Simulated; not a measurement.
**Molecular dynamics of InF$_{3}$**

Input:

```yaml
crystal:
  lattice:
    - [-4.78787, -2.764278, 7.361275]
    - [4.78787, -2.764278, 7.361275]
    - [0.0, 5.528556, 7.361275]
  atoms:
    - { symbol: In, position: [-0.07946442, 0.08352771, -0.05696972] }
    - { symbol: In, position: [0.4961155, 0.59964959, 0.36121078] }
    - { symbol: F, position: [0.21422029, 0.72607967, 0.53838541] }
    - { symbol: F, position: [0.33101132, 0.63491145, 0.22431195] }
    - { symbol: F, position: [0.53540542, 0.35025173, 0.48862353] }
    - { symbol: F, position: [0.65182902, 0.6168325, 0.44992496] }
    - { symbol: F, position: [0.89324844, 0.34135263, 0.94975382] }
    - { symbol: F, position: [0.39440702, 1.10629253, 0.39975096] }
    - { symbol: In, position: [0.51532386, 0.54950067, 0.0254742] }
    - { symbol: In, position: [0.01206769, -0.07875756, 0.45864461] }
    - { symbol: F, position: [0.76891743, 0.89588046, 0.51591695] }
    - { symbol: F, position: [0.72677501, 0.07028613, 0.1733057] }
    - { symbol: F, position: [0.09299895, 0.86650264, 0.21537993] }
    - { symbol: F, position: [0.41581248, -0.11197233, 0.19252469] }
    - { symbol: F, position: [-0.11000589, 1.24790516, 0.67167657] }
    - { symbol: F, position: [0.86832549, 0.15204187, 0.4499278] }
    - { symbol: In, position: [0.56556514, 0.10496211, 0.45507413] }
    - { symbol: In, position: [-0.0160169, 0.41519761, 0.0643177] }
    - { symbol: F, position: [0.70836174, 0.54852588, 0.1509609] }
    - { symbol: F, position: [0.99653407, 0.54594457, 0.56709938] }
    - { symbol: F, position: [0.1013309, 0.1823662, 1.18962664] }
    - { symbol: F, position: [0.49428924, 0.57117195, 0.81594998] }
    - { symbol: F, position: [0.00968343, 0.49982267, 0.23909282] }
    - { symbol: F, position: [1.0241934, 0.60577746, -0.14683626] }
    - { symbol: In, position: [-0.10878897, 0.47540816, 0.48042045] }
    - { symbol: In, position: [0.53606433, 0.01793989, -0.0547772] }
    - { symbol: F, position: [0.16655695, 1.04664856, -0.21186063] }
    - { symbol: F, position: [0.48550272, 0.0840255, 0.71447471] }
    - { symbol: F, position: [0.59719976, 0.77626073, 0.92878284] }
    - { symbol: F, position: [0.80357835, -0.06468935, 0.87655188] }
    - { symbol: F, position: [0.56961254, 1.30135027, 0.23311323] }
    - { symbol: F, position: [0.48335549, 0.20679109, 0.00638295] }
basis:
  ecutwfc: 420.0
kpoints:
  mp_grid: { grid: [1, 1, 1] }
hamiltonian:
  xc: pbe
  dispersion: d3bj
scf:
  occupations: { method: fermi_dirac, width: 0.05 }
  lower_state_search: "off"
md:
  timestep: 2
  n_steps: 400
  ensemble: nvt_langevin
  temperature: 1950.0
  initial_velocities: maxwell_boltzmann
  seed: 509284
  friction: 0.01
```

Launched with:

```bash
$ dft run input.yaml --threads 2 --pin off --max-ram 5120MiB --backend cpu --events-out ev --progress --plain --runs-dir out
```

It goes on from the last frame of an earlier run, with new velocities.

Output, in part (step lines):

```
md step     0: t =     0.00 fs  T =  1889.1 K  F+E_penalty+E_count = -64187.06315572 eV  E_kin = 7.813767 eV  (10 SCF iters)
md step     1: t =     2.00 fs  T =  1823.3 K  F+E_penalty+E_count = -64187.15928204 eV  E_kin = 7.541588 eV  (9 SCF iters)
md step     2: t =     4.00 fs  T =  1793.4 K  F+E_penalty+E_count = -64187.20561276 eV  E_kin = 7.418130 eV  (9 SCF iters)
md step     3: t =     6.00 fs  T =  1938.7 K  F+E_penalty+E_count = -64187.18204863 eV  E_kin = 8.018906 eV  (9 SCF iters)
md step     4: t =     8.00 fs  T =  2022.7 K  F+E_penalty+E_count = -64187.08923781 eV  E_kin = 8.366394 eV  (9 SCF iters)
md step     5: t =    10.00 fs  T =  1984.3 K  F+E_penalty+E_count = -64186.94924794 eV  E_kin = 8.207518 eV  (8 SCF iters)
md step     6: t =    12.00 fs  T =  1900.9 K  F+E_penalty+E_count = -64186.76423567 eV  E_kin = 7.862921 eV  (7 SCF iters)
md step     7: t =    14.00 fs  T =  1736.9 K  F+E_penalty+E_count = -64186.54001549 eV  E_kin = 7.184413 eV  (8 SCF iters)
[... lines left out ...]
```

The steps, from the saved trajectory:

```
time (fs)  T (K)  potential energy less start (eV)
      0.0   1889                             0.000
     26.0   1676                             1.071
     52.0   1372                             1.396
     78.0   1594                             0.467
    104.0   1758                             0.981
    130.0   1866                             1.859
    156.0   1509                             2.087
    182.0   1728                             1.048
    208.0   1844                             2.261
    234.0   1663                             2.782
    260.0   2184                             1.646
    286.0   1598                             1.747
    312.0   2075                             2.438
    338.0   1945                             4.067
    364.0   2008                             1.391
    390.0   2017                             1.995
    416.0   1963                             1.619
    442.0   1741                             3.745
    468.0   2424                             1.396
    494.0   2338                             1.319
    520.0   2268                             2.111
    546.0   2097                             2.014
    572.0   1966                             1.339
    598.0   1960                             0.739
    624.0   2285                            -0.048
    650.0   2151                             0.983
    676.0   2023                             1.233
    702.0   1845                            -0.164
    728.0   2013                             0.847
    754.0   1921                             1.854
    780.0   1910                             0.487
```

The run went to its last step. A run of 0.8 ps of so small a system gives no equilibrium averages. Limits of this set-up: coarse k mesh.

Mean squared displacements from the first frame to the last, about the centre of mass: In 2.02 Å², F 3.99 Å².

Last frame:

```xyz
32
Lattice="-4.7879 -2.7643 7.3613 4.7879 -2.7643 7.3613 0.0000 5.5286 7.3613" Properties=species:S:1:pos:R:3
In -0.152 -0.173 -1.068
In 0.462 0.849 12.728
F 3.454 0.925 12.620
F 0.742 -4.148 8.428
F -0.960 -0.268 12.326
F 1.918 -0.336 14.241
F -4.737 2.336 15.678
F 3.696 -2.045 13.129
In -0.978 -3.047 8.162
In -1.006 1.898 4.116
F 1.531 -1.142 17.174
F -2.307 -1.167 7.573
F 3.845 -0.810 9.588
F -3.319 2.467 4.231
F 6.412 1.389 13.829
F -3.399 -0.746 11.289
In -2.133 0.759 7.916
In 0.755 -1.829 2.792
F -1.815 -2.447 9.777
F -2.111 -1.738 14.717
F -2.738 5.623 10.034
F -0.762 2.238 13.577
F 0.972 -0.371 4.462
F -3.090 -5.680 11.724
In 2.502 0.888 5.265
In -2.918 -1.907 2.771
F 3.700 -0.910 5.506
F -1.393 2.943 8.761
F -2.807 0.206 15.994
F -4.240 3.251 11.554
F 3.776 -3.259 16.513
F -1.010 -2.011 3.938
```

Time of the run: 12 min on 2 threads of Intel(R) Xeon(R) 6975P-C (Granite Rapids), on a shared host, peak memory 0.82 GiB.
